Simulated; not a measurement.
# Hg²⁺ in [Xe] 4f14 5d10: an all-electron calculation

Wanted: eigenvalues, radial structure and energy terms of the mercury ion Hg2+.

Method: scalar-relativistic Kohn-Sham, OLYP, spin-polarised, spherical densities, point nucleus. Code: a radial shooting solver on a logarithmic mesh, Libxc functionals.

## Step 1: What is computed

| Item | Value |
| --- | --- |
| element | mercury (Z = 80) |
| charge | +2 |
| electrons | 78 |
| configuration | [Xe] 4f14 5d10 |

The outer shells:

Hg²⁺
```
[Xe] core
4f [↑↓][↑↓][↑↓][↑↓][↑↓][↑↓][↑↓]
5d [↑↓][↑↓][↑↓][↑↓][↑↓]
```

## Step 2: The run

The run's settings:

```text
Z 80
configuration [Xe] 4f14 5d10 6s0 6p0
relativity scalar-relativistic
functional optx,lyp
spin polarised
nucleus point
c 137.035999084
```

Started as:

```console
$ python run_ks.py task.json out
```

This one command runs every case of the session in turn.

**Question.** What will this run give?

As calculated:

```
                        quantity                     value
                    total energy       -19628.5174 hartree
exchange-correlation share of it                    1.92 %
                            −T/E                    1.1229
          highest occupied level            5d, -28.822 eV
    most extended occupied level  5d down, <r> = 1.43 bohr
 radius at density 0.001 e/bohr³                 3.45 bohr
    maxima of the radial density                         4
         ionisation energy, NIST           34.49 (exp.) eV
```

What this shows: 5 principal shells are occupied and 4 maxima appear in the radial density; where shells overlap, one shows as a shoulder or not at all. Relativity lifts −T/E to 1.123. Minus the highest eigenvalue, 28.822 eV, is 84 % of the tabulated ionisation energy (34.49 eV); the potential of a semilocal functional falls off too fast, so its top eigenvalue is too shallow. 

**Sources of the measured values.**

NIST reports: ionisation energy of Hg²⁺ 34.49 ± 0.05 eV.

Time and hardware: the run behind this took 5.6 s of wall time on one thread (processor not recorded).
